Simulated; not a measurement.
# Y2Ge3F: what a guessed cell relaxes into, part 2 of 3

Aim: relax a trial structure of Y2Ge3F and see where it ends.

DFT PBE, scalar-relativistic, plane waves, PAW. The steps go on from the part before.

### 3 Coarse relaxation

input.yaml

```yaml
crystal:
  lattice:
    - [3.73315825, 0.0, 0.0]
    - [0.0, 3.73315825, 0.0]
    - [0.0, 0.0, 8.22422414]
  atoms:
    - { symbol: "Y", position: [0.0, 0.5, 0.73761201] }
    - { symbol: "Y", position: [0.5, 0.0, 0.26238799] }
    - { symbol: Ge, position: [0.5, 0.5, 0.0] }
    - { symbol: Ge, position: [0.0, 0.5, 0.37862599] }
    - { symbol: Ge, position: [0.5, 0.0, 0.62137401] }
    - { symbol: F, position: [0.0, 0.0, 0.0] }
basis:
  ecutwfc: 420
kpoints:
  mp_grid: { grid: [6, 6, 2] }
hamiltonian:
  xc: pbe
scf:
  occupations: { method: gaussian, width: 0.1 }
  lower_state_search: "off"
output:
  forces: true
  stress: true
  eigenvalues: true
relax:
  adjacent_minimum: "off"
  f_tol: 0.04
  max_steps: 70
  cell: { stress_tol: 0.4 }
```

Launch:

```console
> dft run input.yaml --threads 1 --pin off --max-ram 2560MiB --backend cpu --events-out ev --progress --plain --runs-dir out
```

What it wrote:

```text
Warning: RAYON_NUM_THREADS=1 ignored (pool sized by the plan → 1); use --threads N
Engine: dft, x86_64-unknown-linux-gnu
Pseudopotentials: kind: paw
Pseudopotential: Y, paw, valence charge 11, recommended cutoff 420 eV (normal), Y.paw
Pseudopotential: Ge, paw, valence charge 14, recommended cutoff 420 eV (normal), Ge.paw
Pseudopotential: F, paw, valence charge 7, recommended cutoff 420 eV (normal), F.paw
Functional definition: PBE
  parameter kappa = 0.804
  parameter beta = 0.06672455060314922
  exchange = pbe_x(kappa = kappa, mu = beta*pi^2/3)
  correlation = pbe_c(beta = beta)
Crystal: 6 atoms, lattice volume = 114.617 Å³
Basis set: ecut = 420 eV, 2235 PW (Γ), exchange–correlation on 50×50×120 points (8 copies of the dense FFT grid, shifted against one another)
Bands: 43, of which v1, the nominal top of the filled ones, is band 36 counted from 1 (35 counted from 0)
Symmetry: 8 space group operations
Space group: P-4m2 (ITA 115), of the structure as read, at distance tolerance 4.9e-5 Å
k-points: 20 of 72
Non-local potential: Y, projectors of the file, l = 0: 3, l = 1: 2, l = 2: 2, l = 3: 1
Non-local potential: Ge, projectors of the file, l = 0: 2, l = 1: 2, l = 2: 3, l = 3: 1
Non-local potential: F, projectors of the file, l = 0: 2, l = 1: 2, l = 2: 1
PAW form: soft (Blöchl's): semilocal exchange-correlation on the pseudo side does not see the compensation charge
PAW one-centre angular grid: Y, 590 points (default); XC on 64 Gauss nodes
PAW one-centre angular grid: Ge, 590 points (default); XC on 64 Gauss nodes
PAW one-centre angular grid: F, 110 points (default); XC on 64 Gauss nodes
Initial density: superposition of atomic densities (neutral atoms: chi_scale 0, normalization atom), corrected by the library's trained network
Initial wavefunctions: pseudopotential atomic-orbital guess
Functional: x = pbe(κ = 0.804, μ = 0.2195149727645171), c = pbe(β = 0.06672455060314922)
SCF iter   1: F=—  HF=-21390.882216 eV  |F-HF|=—  |Δ(HF+E_count)|=         —  Δρ=4.70e-3  dr2=2.24e-2  ethr=1.77e-3  ⟨swp⟩=6.0  Hψ=3540  notcnv=0
preconditioner: auto → Kerker (q_TF=auto, 2.519 Å⁻¹)  [metal: Δε(μ)=0.072 eV  Ē_g=19.282 eV  σ=0.100 eV  W_gap=0.36  n_scr=38 (ndim 8)  ℏωp=28.4 eV  f_vac=0.000  D(μ)=5.13/eV (n_scr^D=54)]
SCF iter   2: F=—  HF=-21390.881175 eV  |F-HF|=—  |Δ(HF+E_count)|=   1.04e-3  Δρ=2.22e-3  dr2=6.10e-3  ethr=3.16e-5  ⟨swp⟩=2.0  Hψ=1111  notcnv=0
SCF iter   3: F=—  HF=-21390.881545 eV  |F-HF|=—  |Δ(HF+E_count)|=   3.69e-4  Δρ=5.48e-4  dr2=4.93e-4  ethr=8.59e-6  ⟨swp⟩=1.9  Hψ=915  notcnv=0
SCF iter   4: F=—  HF=-21390.881552 eV  |F-HF|=—  |Δ(HF+E_count)|=   7.47e-6  Δρ=1.66e-4  dr2=3.43e-5  ethr=6.95e-7  ⟨swp⟩=2.0  Hψ=1363  notcnv=0
SCF iter   5: F=—  HF=-21390.881683 eV  |F-HF|=—  |Δ(HF+E_count)|=   1.31e-4  Δρ=8.45e-5  dr2=7.11e-6  ethr=4.84e-8  ⟨swp⟩=2.0  Hψ=1373  notcnv=0
SCF iter   6: F=—  HF=-21390.881683 eV  |F-HF|=—  |Δ(HF+E_count)|=   6.42e-7  Δρ=2.39e-5  dr2=8.11e-7  ethr=1.00e-8  ⟨swp⟩=2.0  Hψ=1351  notcnv=0
SCF iter   7: F=-21390.881683 eV  HF=-21390.881683 eV  |F-HF|=3.08e-8  |Δ(HF+E_count)|=   1.24e-7  Δρ=5.29e-6  dr2=5.68e-8  ethr=1.41e-10  ⟨swp⟩=6.2  Hψ=3607  notcnv=0
SCF 1 converged in 7 iterations: F = -21390.881683 eV  dr2 = 5.68e-8
relax step   1: F+E_penalty+E_count = -21390.88168339 eV  Δ(F+E_penalty+E_count) = +0.000e0 eV  max|allowed force component| = 6.631e-1 eV/Å  Δτ_max = 0.0000 Å  P = +10.697 GPa  Ω = 114.617 Å³  (7 SCF iters, dr2 threshold 1.00e-7 eV, accepted)
Crystal: 6 atoms, lattice volume = 128.920 Å³
Basis set: ecut = 420 eV, 2541 PW (Γ), exchange–correlation on 50×50×120 points (8 copies of the dense FFT grid, shifted against one another)
Initial density: handed on by an earlier stage of this run
Initial wavefunctions: those handed on with the density
SCF iter   1: F=—  HF=-21392.563660 eV  |F-HF|=—  |Δ(HF+E_count)|=         —  Δρ=4.15e-2  dr2=1.32e1  ethr=3.10e-3  ⟨swp⟩=7.6  Hψ=3283  notcnv=0
preconditioner: auto → Kerker (q_TF=auto, 2.470 Å⁻¹)  [metal: Δε(μ)=0.019 eV  Ē_g=19.224 eV  σ=0.100 eV  W_gap=0.11  n_scr=38 (ndim 8)  ℏωp=26.8 eV  f_vac=0.000  D(μ)=6.13/eV (n_scr^D=54)]
SCF iter   2: F=—  HF=-21391.624531 eV  |F-HF|=—  |Δ(HF+E_count)|=   9.39e-1  Δρ=1.73e-2  dr2=1.02e0  ethr=3.10e-3  ⟨swp⟩=2.4  Hψ=1513  notcnv=0  defer=36
SCF iter   3: F=—  HF=-21391.502415 eV  |F-HF|=—  |Δ(HF+E_count)|=   1.22e-1  Δρ=7.18e-3  dr2=4.48e-1  ethr=1.43e-3  ⟨swp⟩=2.0  Hψ=1292  notcnv=0  defer=34
SCF iter   4: F=—  HF=-21391.442927 eV  |F-HF|=—  |Δ(HF+E_count)|=   5.95e-2  Δρ=4.46e-3  dr2=5.61e-2  ethr=6.30e-4  ⟨swp⟩=2.0  Hψ=896  notcnv=0  defer=34
SCF iter   5: F=—  HF=-21391.429316 eV  |F-HF|=—  |Δ(HF+E_count)|=   1.36e-2  Δρ=1.38e-3  dr2=4.15e-3  ethr=7.90e-5  ⟨swp⟩=2.0  Hψ=1404  notcnv=0  defer=34
SCF iter   6: F=—  HF=-21391.429444 eV  |F-HF|=—  |Δ(HF+E_count)|=   1.28e-4  Δρ=5.76e-4  dr2=4.01e-4  ethr=5.84e-6  ⟨swp⟩=2.0  Hψ=1476  notcnv=0  defer=34
SCF iter   7: F=—  HF=-21391.429163 eV  |F-HF|=—  |Δ(HF+E_count)|=   2.82e-4  Δρ=2.22e-4  dr2=4.03e-4  ethr=5.65e-7  ⟨swp⟩=2.0  Hψ=1492  notcnv=0  defer=34
SCF iter   8: F=—  HF=-21391.429535 eV  |F-HF|=—  |Δ(HF+E_count)|=   3.73e-4  Δρ=6.62e-5  dr2=1.34e-5  ethr=5.65e-7  ⟨swp⟩=1.9  Hψ=850  notcnv=0  defer=34
SCF iter   9: F=—  HF=-21391.429536 eV  |F-HF|=—  |Δ(HF+E_count)|=   7.93e-7  Δρ=2.29e-5  dr2=1.05e-6  ethr=1.89e-8  ⟨swp⟩=3.0  Hψ=1520  notcnv=0  defer=34
SCF iter  10: F=-21391.429536 eV  HF=-21391.429536 eV  |F-HF|=4.24e-7  |Δ(HF+E_count)|=   1.16e-8  Δρ=1.12e-5  dr2=3.03e-7  ethr=8.45e-10  ⟨swp⟩=9.8  Hψ=3377  notcnv=0
SCF 2 converged in 10 iterations: F = -21391.429536 eV  dr2 = 3.03e-7
relax step   2: F+E_penalty+E_count = -21391.42953582 eV  Δ(F+E_penalty+E_count) = -5.479e-1 eV  max|allowed force component| = 2.512e-1 eV/Å  Δτ_max = 0.0738 Å  P = +0.172 GPa  Ω = 128.920 Å³  energy of the carried Pulay correction = -1.066e-2 eV  (10 SCF iters, dr2 threshold 6.00e-7 eV, accepted)
Crystal: 6 atoms, lattice volume = 129.479 Å³
Basis set: ecut = 420 eV, 2573 PW (Γ), exchange–correlation on 50×50×120 points (8 copies of the dense FFT grid, shifted against one another)
iter 1 solved again at ethr=6.54e-4 eV; its pass at ethr=3.10e-3 eV (dr2=4.64e-1 eV) is discarded
SCF iter   1: F=—  HF=-21391.504321 eV  |F-HF|=—  |Δ(HF+E_count)|=         —  Δρ=6.90e-3  dr2=4.64e-1  ethr=6.54e-4  ⟨swp⟩=1.0  Hψ=3180  notcnv=0
preconditioner: auto → Kerker (q_TF=auto, 2.468 Å⁻¹)  [metal: Δε(μ)=0.074 eV  Ē_g=19.009 eV  σ=0.100 eV  W_gap=0.39  n_scr=38 (ndim 8)  ℏωp=26.7 eV  f_vac=0.000  D(μ)=4.83/eV (n_scr^D=38)]
SCF iter   2: F=—  HF=-21391.470938 eV  |F-HF|=—  |Δ(HF+E_count)|=   3.34e-2  Δρ=2.96e-3  dr2=6.94e-2  ethr=6.53e-4  ⟨swp⟩=1.0  Hψ=860  notcnv=0
SCF iter   3: F=—  HF=-21391.464037 eV  |F-HF|=—  |Δ(HF+E_count)|=   6.90e-3  Δρ=9.24e-4  dr2=1.98e-3  ethr=9.78e-5  ⟨swp⟩=1.0  Hψ=876  notcnv=0  defer=1
SCF iter   4: F=—  HF=-21391.463842 eV  |F-HF|=—  |Δ(HF+E_count)|=   1.95e-4  Δρ=5.05e-4  dr2=5.33e-4  ethr=2.79e-6  ⟨swp⟩=2.1  Hψ=1576  notcnv=0  defer=1
SCF iter   5: F=—  HF=-21391.464129 eV  |F-HF|=—  |Δ(HF+E_count)|=   2.88e-4  Δρ=2.25e-4  dr2=1.67e-4  ethr=7.51e-7  ⟨swp⟩=2.0  Hψ=1480  notcnv=0  defer=1
SCF iter   6: F=—  HF=-21391.464104 eV  |F-HF|=—  |Δ(HF+E_count)|=   2.50e-5  Δρ=7.05e-5  dr2=1.32e-5  ethr=2.35e-7  ⟨swp⟩=2.0  Hψ=1059  notcnv=0  defer=1
SCF iter   7: F=—  HF=-21391.464105 eV  |F-HF|=—  |Δ(HF+E_count)|=   3.02e-7  Δρ=2.09e-5  dr2=7.09e-7  ethr=1.85e-8  ⟨swp⟩=2.0  Hψ=1523  notcnv=0  defer=1
SCF iter   8: F=-21391.464104 eV  HF=-21391.464105 eV  |F-HF|=2.98e-7  |Δ(HF+E_count)|=   9.02e-8  Δρ=1.02e-5  dr2=1.80e-7  ethr=8.45e-10  ⟨swp⟩=6.7  Hψ=3452  notcnv=0
SCF 3 converged in 8 iterations: F = -21391.464104 eV  dr2 = 1.80e-7
relax step   3: F+E_penalty+E_count = -21391.46410430 eV  Δ(F+E_penalty+E_count) = -3.457e-2 eV  max|allowed force component| = 2.922e-1 eV/Å  Δτ_max = 0.0353 Å  P = -0.242 GPa  Ω = 129.479 Å³  energy of the carried Pulay correction = -1.106e-2 eV  (8 SCF iters, dr2 threshold 6.00e-7 eV, accepted)
[... from here on, the SCF cycles and remarks between the steps are left out ...]
relax step   4: F+E_penalty+E_count = -21391.53862836 eV  Δ(F+E_penalty+E_count) = -7.452e-2 eV  max|allowed force component| = 4.732e-1 eV/Å  Δτ_max = 0.0560 Å  P = -0.427 GPa  Ω = 129.607 Å³  energy of the carried Pulay correction = -1.114e-2 eV  (8 SCF iters, dr2 threshold 6.00e-7 eV, accepted)
relax step   5: F+E_penalty+E_count = -21391.76847328 eV  Δ(F+E_penalty+E_count) = -2.298e-1 eV  max|allowed force component| = 4.785e-1 eV/Å  Δτ_max = 0.1316 Å  P = -0.044 GPa  Ω = 129.022 Å³  energy of the carried Pulay correction = -1.074e-2 eV  (9 SCF iters, dr2 threshold 6.00e-7 eV, accepted)
relax step   6: F+E_penalty+E_count = -21391.92781390 eV  Δ(F+E_penalty+E_count) = -1.593e-1 eV  max|allowed force component| = 4.021e-1 eV/Å  Δτ_max = 0.1959 Å  P = +0.615 GPa  Ω = 129.107 Å³  energy of the carried Pulay correction = -1.079e-2 eV  (9 SCF iters, dr2 threshold 6.00e-7 eV, accepted)
relax step   7: F+E_penalty+E_count = -21391.97397475 eV  Δ(F+E_penalty+E_count) = -4.616e-2 eV  max|allowed force component| = 1.358e-1 eV/Å  Δτ_max = 0.0547 Å  P = -0.316 GPa  Ω = 129.800 Å³  energy of the carried Pulay correction = -1.128e-2 eV  (8 SCF iters, dr2 threshold 6.00e-7 eV, accepted)
relax step   8: F+E_penalty+E_count = -21392.01440362 eV  Δ(F+E_penalty+E_count) = -4.043e-2 eV  max|allowed force component| = 1.120e-1 eV/Å  Δτ_max = 0.0570 Å  P = -0.651 GPa  Ω = 129.612 Å³  energy of the carried Pulay correction = -1.115e-2 eV  (9 SCF iters, dr2 threshold 6.00e-7 eV, accepted)
relax step   9: F+E_penalty+E_count = -21392.02523246 eV  Δ(F+E_penalty+E_count) = -1.083e-2 eV  max|allowed force component| = 1.827e-1 eV/Å  Δτ_max = 0.0415 Å  P = -0.372 GPa  Ω = 127.813 Å³  energy of the carried Pulay correction = -9.883e-3 eV  (7 SCF iters, dr2 threshold 6.00e-7 eV, accepted)
relax step  10: F+E_penalty+E_count = -21392.03134642 eV  Δ(F+E_penalty+E_count) = -6.114e-3 eV  max|allowed force component| = 5.767e-2 eV/Å  Δτ_max = 0.0286 Å  P = +0.044 GPa  Ω = 127.237 Å³  energy of the carried Pulay correction = -9.474e-3 eV  (8 SCF iters, dr2 threshold 6.00e-7 eV, accepted)
relax step  11: F+E_penalty+E_count = -21392.03214685 eV  Δ(F+E_penalty+E_count) = -8.004e-4 eV  max|allowed force component| = 6.716e-3 eV/Å  Δτ_max = 0.0088 Å  P = -0.033 GPa  Ω = 127.325 Å³  energy of the carried Pulay correction = -9.537e-3 eV  (7 SCF iters, dr2 threshold 2.08e-7 eV, accepted)
relax step  12: F+E_penalty+E_count = -21392.06619322 eV  Δ(F+E_penalty+E_count) = -3.405e-2 eV  max|allowed force component| = 7.395e-3 eV/Å  Δτ_max = 0.0000 Å  P = +0.392 GPa  Ω = 127.325 Å³  stress off target by 8.41e-1 GPa  SCF on the basis re-selected at this cell (its energy is not comparable with the rows above)  (8 SCF iters)
relax step  13: F+E_penalty+E_count = -21392.06818273 eV  Δ(F+E_penalty+E_count) = -1.990e-3 eV  max|allowed force component| = 6.550e-3 eV/Å  Δτ_max = 0.0054 Å  P = +0.018 GPa  Ω = 127.842 Å³  energy of the carried Pulay correction = -3.465e-4 eV  (6 SCF iters, dr2 threshold 6.00e-7 eV, accepted)
iter 1 solved again at ethr=2.08e-8 eV; its pass at ethr=3.10e-3 eV (dr2=1.47e-5 eV) is discarded
SCF iter   1: F=—  HF=-21392.066837 eV  |F-HF|=—  |Δ(HF+E_count)|=         —  Δρ=3.93e-4  dr2=4.44e-6  ethr=2.08e-8  ⟨swp⟩=3.5  Hψ=5626  notcnv=0
preconditioner: auto → Kerker (q_TF=auto, 2.474 Å⁻¹)  [metal: Δε(μ)=0.034 eV  Ē_g=19.059 eV  σ=0.100 eV  W_gap=0.19  n_scr=30 (ndim 8)  ℏωp=26.9 eV  f_vac=0.000  D(μ)=3.08/eV (n_scr^D=18)]
SCF iter   2: F=—  HF=-21392.068188 eV  |F-HF|=—  |Δ(HF+E_count)|=   1.35e-3  Δρ=1.99e-4  dr2=1.15e-6  ethr=6.25e-9  ⟨swp⟩=2.0  Hψ=1066  notcnv=0
SCF iter   3: F=—  HF=-21392.068586 eV  |F-HF|=—  |Δ(HF+E_count)|=   3.98e-4  Δρ=2.66e-5  dr2=2.92e-7  ethr=1.62e-9  ⟨swp⟩=2.0  Hψ=1291  notcnv=0
SCF iter   4: F=—  HF=-21392.068590 eV  |F-HF|=—  |Δ(HF+E_count)|=   4.28e-6  Δρ=2.86e-6  dr2=2.45e-8  ethr=4.11e-10  ⟨swp⟩=2.0  Hψ=1440  notcnv=0
SCF iter   5: F=—  HF=-21392.068590 eV  |F-HF|=—  |Δ(HF+E_count)|=   3.24e-8  Δρ=1.83e-6  dr2=1.28e-8  ethr=3.45e-11  ⟨swp⟩=2.0  Hψ=1422  notcnv=0
SCF iter   6: F=-21392.068590 eV  HF=-21392.068590 eV  |F-HF|=2.13e-9  |Δ(HF+E_count)|=   1.34e-9  Δρ=6.67e-7  dr2=3.13e-9  ethr=5.41e-12  ⟨swp⟩=3.0  Hψ=3154  notcnv=0
SCF 14 converged in 6 iterations: F = -21392.068590 eV  dr2 = 3.13e-9
relax step  14: F+E_penalty+E_count = -21392.06859039 eV  Δ(F+E_penalty+E_count) = -4.077e-4 eV  max|allowed force component| = 6.568e-3 eV/Å  Δτ_max = 0.0000 Å  P = +0.018 GPa  Ω = 127.842 Å³  stress off target by 8.37e-2 GPa  SCF on the basis re-selected at this cell (its energy is not comparable with the rows above)  (6 SCF iters)
basis re-selected at this cell: Δ(F+E_penalty+E_count) = -4.077e-4 eV, ΔP = +0.001 GPa vs the last step (what re-selecting the basis moved, of the pressure what is left beyond the Pulay correction that the steps carried, after the strain that the cell walked since its last selection, with what the two solves' SCF thresholds leave and, on support functions, any second-order correction that the steps lacked; it is no measure of the basis error at this ecutwfc). This SCF's stress stands 8.37e-2 GPa from its target on what of the cell is left free (relax.cell.stress_tol is 4.00e-1 GPa) and its largest allowed force component is 6.57e-3 eV/Å (relax.f_tol is 4.00e-2 eV/Å): within both
SCF converged after 6 iterations
Free energy (F): -21392.068590 eV
Harris-Foulkes:  -21392.068590 eV  (|F-HF|=2.13e-9)
Internal energy: -21392.053199 eV  (E = F + TS)
E sigma→0 (E₀):  -21392.060895 eV
Entropy (-TS):   -0.015391 eV (-2.565 meV/atom)
Fermi energy:    10.085221 eV
--- Per-component energies (eV) ---
  E_band       = -610.894122
  E_kinetic    = 1148.642462
  E_local      = -8871.353916  (includes V_loc(G=0)·N_el)
  E_nonlocal   = 1421.617974
  E_hartree    = 3741.870066
  E_xc         = -653.889061
  E_vxc        = -695.004430  (∫ρ·V_xc dr)
  E_paw        = -11903.473910  (= ΣΔE_a)
  E_vpaw       = -1098.540906  (= ΣTr[D̂ρ^β])
  E_aug_tail   = 0.002863  (compensation charges beyond the density's cutoff)
  E_ewald      = -6275.469676
  E_smearing   = -0.015391  (= −TS)
  E_closure    = 0.000000  (closes the sum)
  Σ components = -21392.068590   (vs F -21392.068590, Δ=0.00e0)
--- Forces (eV/Å), atoms counted from 1 ---
  atom   1  Y      0.00000000     0.00000000    -0.00227090
  atom   2  Y      0.00000000     0.00000000     0.00227090
  atom   3  Ge    -0.00000000    -0.00000000    -0.00000000
  atom   4  Ge    -0.00000000    -0.00000000     0.00656842
  atom   5  Ge    -0.00000000    -0.00000000    -0.00656842
  atom   6  F     -0.00000000    -0.00000000    -0.00000000
  max |Σ_I F_I| component: 6.77e-17 eV/Å
--- Stress (GPa, compression-positive) ---
       -0.014373       0.000000       0.000000
        0.000000      -0.014373      -0.000000
        0.000000      -0.000000       0.083720
  P = ⅓ Tr σ = 0.0183 GPa (0.183 kbar)
--- Band table (eV; the first three rows and the last of 20) ---
  k-point 0: bands = ["-32.8630", "-32.8623", "-14.5717", "-14.5480", "-14.4020", "-14.4020", "-14.3839", "-14.1869", "-14.1595", "-14.0782", "-14.0686", "-14.0686", "-14.0602", "-14.0546", "-14.0479", "-14.0479", "-14.0422", "-14.0152", "-12.8305", "-12.8209", "-12.8209", "-12.7798", "-12.7688", "-12.7688", "-0.8698", "1.8126", "3.4245", "4.2201", "4.2201", "4.4398", "7.7864", "8.0551", "9.0051", "9.0051", "9.5396", "10.1046", "10.7147", "11.7411", "11.7411", "12.4365", "12.8146", "12.8146", "13.7072"]
  k-point 1: bands = ["-32.8627", "-32.8625", "-14.5717", "-14.5480", "-14.4019", "-14.4019", "-14.3839", "-14.1869", "-14.1595", "-14.0865", "-14.0738", "-14.0686", "-14.0686", "-14.0479", "-14.0479", "-14.0422", "-14.0413", "-14.0041", "-12.8620", "-12.8201", "-12.8201", "-12.7696", "-12.7696", "-12.7506", "-0.8505", "1.6603", "3.9721", "4.0557", "4.2210", "4.2210", "7.1797", "9.0005", "9.0005", "9.1194", "9.3208", "10.3257", "10.8252", "11.3152", "11.5563", "11.5563", "13.6272", "13.6272", "13.7422"]
  k-point 2: bands = ["-32.8596", "-32.8590", "-14.5692", "-14.5492", "-14.4048", "-14.4017", "-14.3703", "-14.1843", "-14.1526", "-14.0879", "-14.0862", "-14.0784", "-14.0704", "-14.0449", "-14.0430", "-14.0319", "-14.0315", "-14.0147", "-12.8762", "-12.8288", "-12.8227", "-12.8160", "-12.7721", "-12.7644", "-0.5946", "1.6124", "3.5749", "4.2839", "4.2848", "4.5615", "6.9315", "8.0649", "8.7250", "9.2435", "9.9148", "10.3385", "10.8495", "11.5297", "11.7052", "12.1004", "12.7344", "12.8013", "12.9617"]
  k-point 19: bands = ["-32.8362", "-32.8362", "-14.6434", "-14.5512", "-14.4087", "-14.4087", "-14.3327", "-14.1303", "-14.1303", "-14.1006", "-14.1006", "-14.0793", "-14.0684", "-14.0610", "-14.0529", "-14.0425", "-14.0425", "-13.8886", "-13.0034", "-12.9695", "-12.9551", "-12.9267", "-12.7814", "-12.7814", "2.6780", "2.7862", "2.7862", "3.4198", "3.4198", "4.2709", "5.7020", "5.7871", "8.3330", "8.3330", "8.9213", "10.2538", "10.4000", "11.2601", "11.2601", "12.2408", "12.2408", "13.2629", "13.8615"]
--- Relaxed structure (12 steps of the walk, 12 accepted, 2 SCFs on fresh bases) ---
  F+E_penalty+E_count = -21392.06859039 eV   max|allowed force component| = 6.568e-3 eV/Å   (the final SCF, on the basis selected at the relaxed cell)
  cell:  # Å, volume = 127.8419 Å³
    - [3.732565021730144, 1.4801337893719808e-33, -1.4986354617391305e-33]
    - [1.4801337893719808e-33, 3.732565021730144, 0.0]
    - [-3.301524638419763e-33, 0.0, 9.176109582251904]
  atoms:
    - { symbol: Y, position: [-1.8701312885420108e-34, 0.5, 0.755834685759242] }
    - { symbol: Y, position: [0.5, -8.564158979031615e-68, 0.2441653142407577] }
    - { symbol: Ge, position: [0.5, 0.5, -2.8123803476928854e-19] }
    - { symbol: Ge, position: [-1.0640402158945912e-33, 0.5, 0.44179254430948284] }
    - { symbol: Ge, position: [0.5, -1.9579265010182715e-67, 0.5582074556905171] }
    - { symbol: F, position: [1.6315283310383733e-33, 9.864493850013664e-86, -2.8123803476928854e-19] }
```

Run time: 67 s. Hardware: 1 thread of Intel Xeon 6975P-C (Granite Rapids), shared host; peak memory 0.44 GiB.

Step by step:

| step | E - E(step 1) (eV/cell) | largest force component (eV/Å) | pressure (GPa) | volume (Å³) |
| --- | --- | --- | --- | --- |
| 1 | 0.0000 | 0.6631 | 10.70 | 114.62 |
| 2 | -0.5479 | 0.2512 | 0.17 | 128.92 |
| 3 | -0.5824 | 0.2922 | -0.24 | 129.48 |
| 4 | -0.6569 | 0.4732 | -0.43 | 129.61 |
| 5 | -0.8868 | 0.4785 | -0.04 | 129.02 |
| 6 | -1.0461 | 0.4021 | 0.62 | 129.11 |
| 7 | -1.0923 | 0.1358 | -0.32 | 129.80 |
| 8 | -1.1327 | 0.1120 | -0.65 | 129.61 |
| 9 | -1.1435 | 0.1827 | -0.37 | 127.81 |
| 10 | -1.1497 | 0.0577 | 0.04 | 127.24 |
| 11 | -1.1505 | 0.0067 | -0.03 | 127.32 |
| 12 | -1.1845 | 0.0074 | 0.39 | 127.32 |
| 13 | -1.1865 | 0.0066 | 0.02 | 127.84 |
| 14 | -1.1869 | 0.0066 | 0.02 | 127.84 |

Step 1 is the start. Steps 12, 14 each repeat the geometry before them on a plane-wave basis chosen anew, so the energy can jump there without any move.

|  | before | after | change |
| --- | --- | --- | --- |
| a (Å) | 3.733 | 3.733 | 0.0 % |
| b (Å) | 3.733 | 3.733 | 0.0 % |
| c (Å) | 8.224 | 9.176 | +11.6 % |
| volume (Å³/atom) | 19.10 | 21.31 | +11.5 % |
| shortest distance (Å) | 2.640 | 2.639 | 0.0 % |
| space group (0.01 Å) | P-4m2 | P-4m2 | same |

The run keeps the 8 symmetry operations of the start, so it could not have lowered the symmetry.

(Continued in part 3 of 3.)
